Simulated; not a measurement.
# Al3Si: what a guessed cell relaxes into

Aim: relax a trial structure of Al3Si and see where it ends, then test the end with a random kick.

Method: DFT PBE, scalar-relativistic, plane waves, PAW.

## (1) The structure to begin with

The structure is monoclinic, space group C2/m (No. 12). The conventional cell has a = 4.423 Å, b = 3.147 Å, c = 8.797 Å, α = 90.00°, β = 90.34°, γ = 90.00°. Al (site symmetry m) is surrounded by 10 Al at 2.37 to 3.15 Å and 2 Si at 3.06 Å. Around Al (site symmetry 2/m) lie 12 Al at 2.37 to 2.88 Å. Si (site symmetry 2/m) is surrounded by 6 Si at 2.71 to 3.15 Å and 4 Al at 3.06 Å.

Coordinates:

```xyz
4
Lattice="2.2116 -1.5733 0.0000 2.2116 1.5733 0.0000 -0.0516 0.0000 8.7966" Properties=species:S:1:pos:R:3 pbc="T T T"
Al    2.2368    0.0000    6.1741
Al   -0.0258    0.0000    4.3983
Al    2.1348    0.0000    2.6225
Si    0.0000    0.0000    0.0000
```

Recipe of the guess: VFe3 type (Cmmm) distorted into a subgroup (C2/m, No. 12). Lengths come from tabulated atomic sizes and are only a guess.

## (2) A first look at the guess

The input, input.yaml:

```yaml
crystal:
  lattice:
    - [2.21164296, -1.57326009, 0.0]
    - [2.21164296, 1.57326009, 0.0]
    - [-0.05162806, 0.0, 8.79661809]
  atoms:
    - { symbol: Al, position: [0.51389022, 0.51389022, 0.70187374] }
    - { symbol: Al, position: [0.0, 0.0, 0.5] }
    - { symbol: Al, position: [0.48610978, 0.48610978, 0.29812626] }
    - { symbol: Si, position: [0.0, 0.0, 0.0] }
basis:
  ecutwfc: 420
kpoints:
  mp_grid: { grid: [6, 6, 2] }
hamiltonian:
  xc: pbe
scf:
  occupations: { method: gaussian, width: 0.1 }
  lower_state_search: "off"
output:
  forces: true
  stress: true
  eigenvalues: true
```

The run is started by

```
$ dft run input.yaml --threads 1 --pin off --max-ram 2560MiB --backend cpu --events-out ev --progress --plain --runs-dir out
```

Standard output (excerpt; [...] marks lines left out):

```text
Warning: RAYON_NUM_THREADS=1 ignored (pool sized by the plan → 1); use --threads N
[...]
Pseudopotentials: kind: paw
Pseudopotential: Al, paw, valence charge 3, recommended cutoff 420 eV (normal), Al.paw
Pseudopotential: Si, paw, valence charge 4, recommended cutoff 420 eV (normal), Si.paw
Functional definition: PBE
[...]
Crystal: 4 atoms, lattice volume = 61.215 Å³
Basis set: ecut = 420 eV, 1219 PW (Γ), exchange–correlation on 40×40×120 points (8 copies of the dense FFT grid, shifted against one another)
Bands: 11, of which v1, the nominal top of the filled ones, is band 7 counted from 1 (6 counted from 0)
Symmetry: 4 space group operations
Space group: C2/m (ITA 12), of the structure as read, at distance tolerance 3.9e-5 Å
[...]
SCF converged after 6 iterations
Free energy (F): -2245.960532 eV
[...]
E sigma→0 (E₀):  -2245.956280 eV
Entropy (-TS):   -0.008504 eV (-2.126 meV/atom)
Fermi energy:    8.950611 eV
[...]
--- Forces (eV/Å), atoms counted from 1 ---
  atom   1  Al     0.04022666    -0.00000000     3.75803033
  atom   2  Al     0.00000000     0.00000000     0.00000000
  atom   3  Al    -0.04022666     0.00000000    -3.75803033
  atom   4  Si     0.00000000     0.00000000    -0.00000000
[...]
--- Stress (GPa, compression-positive) ---
        2.059278      -0.000000      -0.390552
       -0.000000      20.458767       0.000000
       -0.390552       0.000000      23.136327
  P = ⅓ Tr σ = 15.2181 GPa (152.181 kbar)
--- Band table (eV; the first three rows and the last of 26) ---
  k-point 0: bands = ["-3.6000", "-2.0773", "-0.8590", "4.3121", "4.5087", "12.4828", "13.4733", "16.0161", "16.1587", "16.6600", "18.0023"]
[...]
```

Wall time 2.8 s (1 thread of Intel Xeon at 2.50GHz (Skylake/Cascade Lake), shared host); peak memory 0.32 GiB.

Read-out: pressure 15.2 GPa, largest force 3.76 eV/Å, gap on this mesh none (metal). A cheap, loose relaxation comes first.

## (3) A loose first relaxation

input.yaml, as its differences from that of step 2:

```diff
@@ -23 +23,6 @@
   eigenvalues: true
+relax:
+  adjacent_minimum: "off"
+  f_tol: 0.04
+  max_steps: 70
+  cell: { stress_tol: 0.4 }
```

The run is started by

```
$ dft run input.yaml --threads 1 --pin off --max-ram 2560MiB --backend cpu --events-out ev --progress --plain --runs-dir out
```

Standard output:

```text
Warning: RAYON_NUM_THREADS=1 ignored (pool sized by the plan → 1); use --threads N
Engine: dft, x86_64-unknown-linux-gnu
[... 4 set-up lines as earlier in the session ...]
  parameter kappa = 0.804
  parameter beta = 0.06672455060314922
  exchange = pbe_x(kappa = kappa, mu = beta*pi^2/3)
  correlation = pbe_c(beta = beta)
Crystal: 4 atoms, lattice volume = 61.215 Å³
Basis set: ecut = 420 eV, 1219 PW (Γ), exchange–correlation on 40×40×120 points (8 copies of the dense FFT grid, shifted against one another)
Bands: 11, of which v1, the nominal top of the filled ones, is band 7 counted from 1 (6 counted from 0)
[... 2 set-up lines as earlier in the session ...]
k-points: 26 of 72
Non-local potential: Al, projectors of the file, l = 0: 2, l = 1: 2, l = 2: 1
Non-local potential: Si, projectors of the file, l = 0: 2, l = 1: 2, l = 2: 2
PAW form: soft (Blöchl's): semilocal exchange-correlation on the pseudo side does not see the compensation charge
PAW one-centre angular grid: Al, 110 points (default); XC on 64 Gauss nodes
PAW one-centre angular grid: Si, 110 points (default); XC on 64 Gauss nodes
Initial density: superposition of atomic densities (neutral atoms: chi_scale 0, normalization atom), corrected by the library's trained network
Initial wavefunctions: pseudopotential atomic-orbital guess
Functional: x = pbe(κ = 0.804, μ = 0.2195149727645171), c = pbe(β = 0.06672455060314922)
SCF iter   1: F=—  HF=-2245.970016 eV  |F-HF|=—  |Δ(HF+E_count)|=         —  Δρ=3.78e-3  dr2=7.23e-2  ethr=1.77e-3  ⟨swp⟩=6.3  Hψ=2151  notcnv=0
preconditioner: auto → none  [metal: Δε(μ)=0.037 eV  Ē_g=7.868 eV  σ=0.100 eV  W_gap=0.21  n_scr=4 (ndim 8)  ℏωp=17.1 eV  f_vac=0.000  D(μ)=1.89/eV (n_scr^D=6)  sad-step TF]
SCF iter   2: F=—  HF=-2245.966303 eV  |F-HF|=—  |Δ(HF+E_count)|=   3.71e-3  Δρ=2.73e-3  dr2=4.83e-2  ethr=5.57e-4  ⟨swp⟩=1.0  Hψ=494  notcnv=0
SCF iter   3: F=—  HF=-2245.961160 eV  |F-HF|=—  |Δ(HF+E_count)|=   5.14e-3  Δρ=8.96e-4  dr2=5.64e-3  ethr=3.72e-4  ⟨swp⟩=1.8  Hψ=338  notcnv=0
SCF iter   4: F=—  HF=-2245.960594 eV  |F-HF|=—  |Δ(HF+E_count)|=   5.66e-4  Δρ=1.96e-4  dr2=7.50e-5  ethr=4.34e-5  ⟨swp⟩=1.3  Hψ=294  notcnv=0
SCF iter   5: F=—  HF=-2245.960531 eV  |F-HF|=—  |Δ(HF+E_count)|=   6.26e-5  Δρ=3.23e-5  dr2=7.45e-7  ethr=5.77e-7  ⟨swp⟩=1.6  Hψ=323  notcnv=0
SCF iter   6: F=-2245.960532 eV  HF=-2245.960532 eV  |F-HF|=2.37e-9  |Δ(HF+E_count)|=   3.01e-7  Δρ=5.26e-6  dr2=1.72e-8  ethr=7.69e-10  ⟨swp⟩=6.9  Hψ=1540  notcnv=0
SCF 1 converged in 6 iterations: F = -2245.960532 eV  dr2 = 1.72e-8
relax step   1: F+E_penalty+E_count = -2245.96053166 eV  Δ(F+E_penalty+E_count) = +0.000e0 eV  max|allowed force component| = 3.758e0 eV/Å  Δτ_max = 0.0000 Å  P = +15.218 GPa  Ω = 61.215 Å³  (6 SCF iters, dr2 threshold 1.00e-7 eV, accepted)
Crystal: 4 atoms, lattice volume = 61.824 Å³
Basis set: ecut = 420 eV, 1223 PW (Γ), exchange–correlation on 40×40×120 points (8 copies of the dense FFT grid, shifted against one another)
Initial density: handed on by an earlier stage of this run
Initial wavefunctions: those handed on with the density
SCF iter   1: F=—  HF=-2247.195796 eV  |F-HF|=—  |Δ(HF+E_count)|=         —  Δρ=1.08e-2  dr2=6.89e-1  ethr=3.10e-3  ⟨swp⟩=5.4  Hψ=1825  notcnv=0
preconditioner: auto → none  [metal: Δε(μ)=0.048 eV  Ē_g=7.798 eV  σ=0.100 eV  W_gap=0.26  n_scr=4 (ndim 8)  ℏωp=17.0 eV  f_vac=0.000  D(μ)=1.43/eV (n_scr^D=4)]
SCF iter   2: F=—  HF=-2247.135068 eV  |F-HF|=—  |Δ(HF+E_count)|=   6.07e-2  Δρ=5.98e-3  dr2=2.37e-1  ethr=3.10e-3  ⟨swp⟩=2.2  Hψ=561  notcnv=0  defer=8
SCF iter   3: F=—  HF=-2247.103810 eV  |F-HF|=—  |Δ(HF+E_count)|=   3.13e-2  Δρ=2.39e-3  dr2=3.17e-3  ethr=1.83e-3  ⟨swp⟩=2.1  Hψ=408  notcnv=0  defer=9
SCF iter   4: F=—  HF=-2247.103068 eV  |F-HF|=—  |Δ(HF+E_count)|=   7.42e-4  Δρ=4.27e-4  dr2=3.33e-4  ethr=2.44e-5  ⟨swp⟩=2.2  Hψ=437  notcnv=0  defer=13
SCF iter   5: F=—  HF=-2247.102940 eV  |F-HF|=—  |Δ(HF+E_count)|=   1.28e-4  Δρ=1.58e-4  dr2=2.77e-5  ethr=2.56e-6  ⟨swp⟩=2.2  Hψ=405  notcnv=0  defer=13
SCF iter   6: F=—  HF=-2247.102934 eV  |F-HF|=—  |Δ(HF+E_count)|=   6.36e-6  Δρ=4.05e-5  dr2=2.55e-6  ethr=2.13e-7  ⟨swp⟩=2.0  Hψ=401  notcnv=0  defer=13
SCF iter   7: F=-2247.102933 eV  HF=-2247.102933 eV  |F-HF|=2.25e-7  |Δ(HF+E_count)|=   7.42e-7  Δρ=1.28e-5  dr2=2.88e-7  ethr=3.08e-9  ⟨swp⟩=6.9  Hψ=1668  notcnv=0
SCF 2 converged in 7 iterations: F = -2247.102933 eV  dr2 = 2.88e-7
relax step   2: F+E_penalty+E_count = -2247.10293280 eV  Δ(F+E_penalty+E_count) = -1.142e0 eV  max|allowed force component| = 1.770e0 eV/Å  Δτ_max = 0.1945 Å  P = +7.178 GPa  Ω = 61.824 Å³  energy of the carried Pulay correction = -2.064e-4 eV  (7 SCF iters, dr2 threshold 4.00e-7 eV, accepted)
Crystal: 4 atoms, lattice volume = 62.478 Å³
Basis set: ecut = 420 eV, 1239 PW (Γ), exchange–correlation on 40×40×120 points (8 copies of the dense FFT grid, shifted against one another)
SCF iter   1: F=—  HF=-2247.634823 eV  |F-HF|=—  |Δ(HF+E_count)|=         —  Δρ=9.48e-3  dr2=4.66e-1  ethr=3.10e-3  ⟨swp⟩=5.7  Hψ=1845  notcnv=0
preconditioner: auto → none  [insulator: Δε(μ)=0.156 eV  Ē_g=7.725 eV  σ=0.100 eV  W_gap=0.50  n_scr=4 (ndim 8)  ℏωp=16.9 eV  f_vac=0.000  D(μ)=1.25/eV (n_scr^D=4)  ε∞_Penn≈5.8]
SCF iter   2: F=—  HF=-2247.623393 eV  |F-HF|=—  |Δ(HF+E_count)|=   1.14e-2  Δρ=6.62e-3  dr2=3.38e-1  ethr=3.10e-3  ⟨swp⟩=2.0  Hψ=540  notcnv=0  defer=7
SCF iter   3: F=—  HF=-2247.589829 eV  |F-HF|=—  |Δ(HF+E_count)|=   3.36e-2  Δρ=2.82e-3  dr2=5.05e-3  ethr=2.60e-3  ⟨swp⟩=1.7  Hψ=310  notcnv=0  defer=9
SCF iter   4: F=—  HF=-2247.589479 eV  |F-HF|=—  |Δ(HF+E_count)|=   3.50e-4  Δρ=2.64e-4  dr2=5.16e-5  ethr=3.89e-5  ⟨swp⟩=1.2  Hψ=467  notcnv=0  defer=7
SCF iter   5: F=—  HF=-2247.589472 eV  |F-HF|=—  |Δ(HF+E_count)|=   7.15e-6  Δρ=8.36e-5  dr2=3.74e-6  ethr=3.97e-7  ⟨swp⟩=2.3  Hψ=411  notcnv=0  defer=7
SCF iter   6: F=-2247.589471 eV  HF=-2247.589471 eV  |F-HF|=2.00e-7  |Δ(HF+E_count)|=   4.74e-7  Δρ=1.83e-5  dr2=3.43e-7  ethr=3.08e-9  ⟨swp⟩=6.6  Hψ=1683  notcnv=0
SCF 3 converged in 6 iterations: F = -2247.589471 eV  dr2 = 3.43e-7
relax step   3: F+E_penalty+E_count = -2247.58947124 eV  Δ(F+E_penalty+E_count) = -4.865e-1 eV  max|allowed force component| = 5.626e-1 eV/Å  Δτ_max = 0.1642 Å  P = +3.628 GPa  Ω = 62.478 Å³  energy of the carried Pulay correction = -4.260e-4 eV  (6 SCF iters, dr2 threshold 4.00e-7 eV, accepted)
[... from here on, the SCF cycles and remarks between the steps are left out ...]
relax step   4: F+E_penalty+E_count = -2247.74223891 eV  Δ(F+E_penalty+E_count) = -1.528e-1 eV  max|allowed force component| = 1.337e-1 eV/Å  Δτ_max = 0.0550 Å  P = +1.301 GPa  Ω = 63.687 Å³  energy of the carried Pulay correction = -8.258e-4 eV  (7 SCF iters, dr2 threshold 4.00e-7 eV, accepted)
relax step   5: F+E_penalty+E_count = -2247.84512155 eV  Δ(F+E_penalty+E_count) = -1.029e-1 eV  max|allowed force component| = 1.406e-1 eV/Å  Δτ_max = 0.0218 Å  P = +1.587 GPa  Ω = 63.540 Å³  energy of the carried Pulay correction = -7.776e-4 eV  (6 SCF iters, dr2 threshold 4.00e-7 eV, accepted)
relax step   6: F+E_penalty+E_count = -2247.90530886 eV  Δ(F+E_penalty+E_count) = -6.019e-2 eV  max|allowed force component| = 8.819e-2 eV/Å  Δτ_max = 0.0250 Å  P = +0.996 GPa  Ω = 63.510 Å³  energy of the carried Pulay correction = -7.679e-4 eV  (6 SCF iters, dr2 threshold 4.00e-7 eV, accepted)
relax step   7: F+E_penalty+E_count = -2247.90762296 eV  Δ(F+E_penalty+E_count) = -2.314e-3 eV  max|allowed force component| = 4.609e-2 eV/Å  Δτ_max = 0.0028 Å  P = -0.089 GPa  Ω = 64.249 Å³  energy of the carried Pulay correction = -1.009e-3 eV  (6 SCF iters, dr2 threshold 4.00e-7 eV, accepted)
relax step   8: F+E_penalty+E_count = -2247.91167102 eV  Δ(F+E_penalty+E_count) = -4.048e-3 eV  max|allowed force component| = 4.449e-2 eV/Å  Δτ_max = 0.0407 Å  P = +0.155 GPa  Ω = 64.010 Å³  energy of the carried Pulay correction = -9.314e-4 eV  (6 SCF iters, dr2 threshold 4.00e-7 eV, accepted)
relax step   9: F+E_penalty+E_count = -2247.91175757 eV  Δ(F+E_penalty+E_count) = -8.655e-5 eV  max|allowed force component| = 3.860e-2 eV/Å  Δτ_max = 0.0131 Å  P = +0.251 GPa  Ω = 63.901 Å³  energy of the carried Pulay correction = -8.959e-4 eV  (6 SCF iters, dr2 threshold 4.00e-7 eV, accepted)
relax step  10: F+E_penalty+E_count = -2247.93411564 eV  Δ(F+E_penalty+E_count) = -2.236e-2 eV  max|allowed force component| = 3.682e-2 eV/Å  Δτ_max = 0.0000 Å  P = +0.507 GPa  Ω = 63.901 Å³  stress off target by 9.01e-1 GPa  SCF on the basis re-selected at this cell (its energy is not comparable with the rows above)  (6 SCF iters)
relax step  11: F+E_penalty+E_count = -2247.93499636 eV  Δ(F+E_penalty+E_count) = -8.807e-4 eV  max|allowed force component| = 1.998e-3 eV/Å  Δτ_max = 0.0072 Å  P = +0.101 GPa  Ω = 64.221 Å³  energy of the carried Pulay correction = -1.231e-4 eV  (6 SCF iters, dr2 threshold 4.00e-7 eV, accepted)
iter 1 solved again at ethr=1.45e-7 eV; its pass at ethr=3.10e-3 eV (dr2=1.88e-5 eV) is discarded
SCF iter   1: F=—  HF=-2247.935002 eV  |F-HF|=—  |Δ(HF+E_count)|=         —  Δρ=7.63e-6  dr2=6.38e-9  ethr=1.45e-7  ⟨swp⟩=3.1  Hψ=2925  notcnv=0
eigensolver tolerance schedule: the retry pair's looser diagonalisation over-reported the residual by 2949.52 of it (diagonalisation noise at 0.16 of the residual, at the tolerance the schedule requests for it); recorded, not acted on — ethr = c·dr2/N_el stays at c = 1.0e-1
preconditioner: auto → none  [insulator: Δε(μ)=0.133 eV  Ē_g=7.699 eV  σ=0.100 eV  W_gap=0.60  n_scr=4 (ndim 8)  ℏωp=16.7 eV  f_vac=0.000  D(μ)=1.73/eV (n_scr^D=4)  ε∞_Penn≈5.7]
SCF iter   2: F=—  HF=-2247.935173 eV  |F-HF|=—  |Δ(HF+E_count)|=   1.71e-4  Δρ=4.07e-6  dr2=6.23e-9  ethr=4.91e-11  ⟨swp⟩=2.6  Hψ=544  notcnv=0
iter 3 did not close the SCF: its close was put off for the readings that it lacked (scf_convergence_deferred on its scf_iter line)
SCF iter   3: F=-2247.935173 eV  HF=-2247.935173 eV  |F-HF|=4.39e-9  |Δ(HF+E_count)|=   6.16e-9  Δρ=2.54e-6  dr2=7.03e-10  ethr=4.79e-11  ⟨swp⟩=1.6  Hψ=334  notcnv=0
iter 4 did not close the SCF: its close was put off for the readings that it lacked (scf_convergence_deferred on its scf_iter line)
SCF iter   4: F=-2247.935173 eV  HF=-2247.935173 eV  |F-HF|=4.67e-10  |Δ(HF+E_count)|=   3.95e-9  Δρ=9.84e-7  dr2=2.97e-10  ethr=5.41e-12  ⟨swp⟩=2.4  Hψ=447  notcnv=0
iter 5 did not close the SCF: its close was put off for the readings that it lacked (scf_convergence_deferred on its scf_iter line)
SCF iter   5: F=-2247.935173 eV  HF=-2247.935173 eV  |F-HF|=2.46e-11  |Δ(HF+E_count)|=  6.70e-10  Δρ=1.21e-7  dr2=3.29e-11  ethr=2.28e-12  ⟨swp⟩=1.8  Hψ=356  notcnv=0
SCF iter   6: F=-2247.935173 eV  HF=-2247.935173 eV  |F-HF|=3.64e-12  |Δ(HF+E_count)|=    0.00e0  Δρ=4.51e-8  dr2=4.70e-12  ethr=1.00e-12  ⟨swp⟩=1.6  Hψ=751  notcnv=0
SCF 12 converged in 6 iterations: F = -2247.935173 eV  dr2 = 4.70e-12
relax step  12: F+E_penalty+E_count = -2247.93517291 eV  Δ(F+E_penalty+E_count) = -1.765e-4 eV  max|allowed force component| = 1.989e-3 eV/Å  Δτ_max = 0.0000 Å  P = +0.103 GPa  Ω = 64.221 Å³  stress off target by 1.24e-1 GPa  SCF on the basis re-selected at this cell (its energy is not comparable with the rows above)  (6 SCF iters)
basis re-selected at this cell: Δ(F+E_penalty+E_count) = -1.765e-4 eV, ΔP = +0.001 GPa vs the last step (what re-selecting the basis moved, of the pressure what is left beyond the Pulay correction that the steps carried, after the strain that the cell walked since its last selection, with what the two solves' SCF thresholds leave and, on support functions, any second-order correction that the steps lacked; it is no measure of the basis error at this ecutwfc). This SCF's stress stands 1.24e-1 GPa from its target on what of the cell is left free (relax.cell.stress_tol is 4.00e-1 GPa) and its largest allowed force component is 1.99e-3 eV/Å (relax.f_tol is 4.00e-2 eV/Å): within both
SCF converged after 6 iterations
Free energy (F): -2247.935173 eV
Harris-Foulkes:  -2247.935173 eV  (|F-HF|=3.64e-12)
Internal energy: -2247.926498 eV  (E = F + TS)
E sigma→0 (E₀):  -2247.930836 eV
Entropy (-TS):   -0.008674 eV (-2.169 meV/atom)
Fermi energy:    8.481614 eV
--- Per-component energies (eV) ---
  E_band       = 48.424921
  E_kinetic    = 108.385552
  E_local      = 18.490111  (includes V_loc(G=0)·N_el)
  E_nonlocal   = 56.668570
  E_hartree    = 6.075139
  E_xc         = -175.026896
  E_vxc        = -134.412874  (∫ρ·V_xc dr)
  E_paw        = -1914.125981  (= ΣΔE_a)
  E_vpaw       = -12.856706  (= ΣTr[D̂ρ^β])
  E_aug_tail   = 0.000001  (compensation charges beyond the density's cutoff)
  E_ewald      = -348.392994
  E_smearing   = -0.008674  (= −TS)
  E_closure    = 0.000000  (closes the sum)
  Σ components = -2247.935173   (vs F -2247.935173, Δ=0.00e0)
--- Forces (eV/Å), atoms counted from 1 ---
  atom   1  Al     0.00052983    -0.00000000    -0.00198927
  atom   2  Al    -0.00000000     0.00000000     0.00000000
  atom   3  Al    -0.00052983     0.00000000     0.00198927
  atom   4  Si     0.00000000     0.00000000    -0.00000000
  max |Σ_I F_I| component: 1.08e-19 eV/Å
--- Stress (GPa, compression-positive) ---
        0.120853      -0.000000      -0.010894
       -0.000000       0.097703       0.000000
       -0.010894       0.000000       0.089633
  P = ⅓ Tr σ = 0.1027 GPa (1.027 kbar)
--- Band table (eV; the first three rows and the last of 26) ---
  k-point 0: bands = ["-3.8192", "-1.3422", "-0.7906", "4.6684", "5.8235", "12.8974", "13.3512", "13.8075", "15.1528", "15.5405", "15.5961"]
  k-point 1: bands = ["-3.6933", "-2.2358", "1.4408", "1.6428", "9.8825", "9.9477", "12.9350", "13.3937", "14.1085", "14.6788", "15.0368"]
  k-point 2: bands = ["-3.3053", "-0.8272", "-0.2744", "5.1470", "6.3304", "8.7161", "11.0593", "11.6626", "13.4977", "15.4544", "15.7109"]
  k-point 25: bands = ["4.5341", "4.5593", "5.3420", "5.8530", "6.7264", "6.9767", "7.6365", "8.1195", "9.1919", "9.7482", "10.0130"]
--- Relaxed structure (10 steps of the walk, 10 accepted, 2 SCFs on fresh bases) ---
  F+E_penalty+E_count = -2247.93517291 eV   max|allowed force component| = 1.989e-3 eV/Å   (the final SCF, on the basis selected at the relaxed cell)
  cell:  # Å, volume = 64.2206 Å³
    - [2.0355146594140527, -1.9224831187454623, 0.006103869987843385]
    - [2.0355146594140527, 1.9224831187454623, 0.006103869987843539]
    - [-0.02323894984072674, 4.3168959020315796e-16, 8.20547466990398]
  atoms:
    - { symbol: Al, position: [0.49983634439316693, 0.4998363443931669, 0.7497623115098944] }
    - { symbol: Al, position: [4.336808689942018e-19, -4.336808689942018e-19, 0.5000000000000001] }
    - { symbol: Al, position: [0.5001636556068332, 0.5001636556068332, 0.2502376884901055] }
    - { symbol: Si, position: [1.0645524132669573e-20, 1.0645524132669573e-20, 9.12065977436646e-19] }
```

It took 34 s on 1 thread of Intel Xeon at 2.50GHz (Skylake/Cascade Lake), shared host; peak memory 0.35 GiB.

Relaxation path:

```csv
step,energy from step 1 (eV/cell),largest force component (eV/Å),pressure (GPa),volume (Å³)
1,0.0000,3.7580,15.22,61.22
2,-1.1424,1.7702,7.18,61.82
3,-1.6289,0.5626,3.63,62.48
4,-1.7817,0.1337,1.30,63.69
5,-1.8846,0.1406,1.59,63.54
6,-1.9448,0.0882,1.00,63.51
7,-1.9471,0.0461,-0.09,64.25
8,-1.9511,0.0445,0.15,64.01
9,-1.9512,0.0386,0.25,63.90
10,-1.9736,0.0368,0.51,63.90
11,-1.9745,0.0020,0.10,64.22
12,-1.9746,0.0020,0.10,64.22
```

Step 1 is the start. Steps 10, 12 each repeat the geometry before them on a plane-wave basis chosen anew, so the energy can jump there without any move.

Lengths and angles in the start's conventional setting:

|  | before | after | change |
| --- | --- | --- | --- |
| a (Å) | 4.423 | 4.071 | -8.0 % |
| b (Å) | 3.147 | 3.845 | +22.2 % |
| c (Å) | 8.797 | 8.206 | -6.7 % |
| β (°) | 90.34 | 89.99 | -0.4 % |
| volume (Å³/atom) | 15.30 | 16.06 | +4.9 % |
| shortest distance (Å) | 2.373 | 2.800 | +18.0 % |
| space group (0.01 Å) | C2/m | Cmmm | changed |

The run keeps the 4 symmetry operations of the start, so it could not have lowered the symmetry.

[end of part 1 of 4]
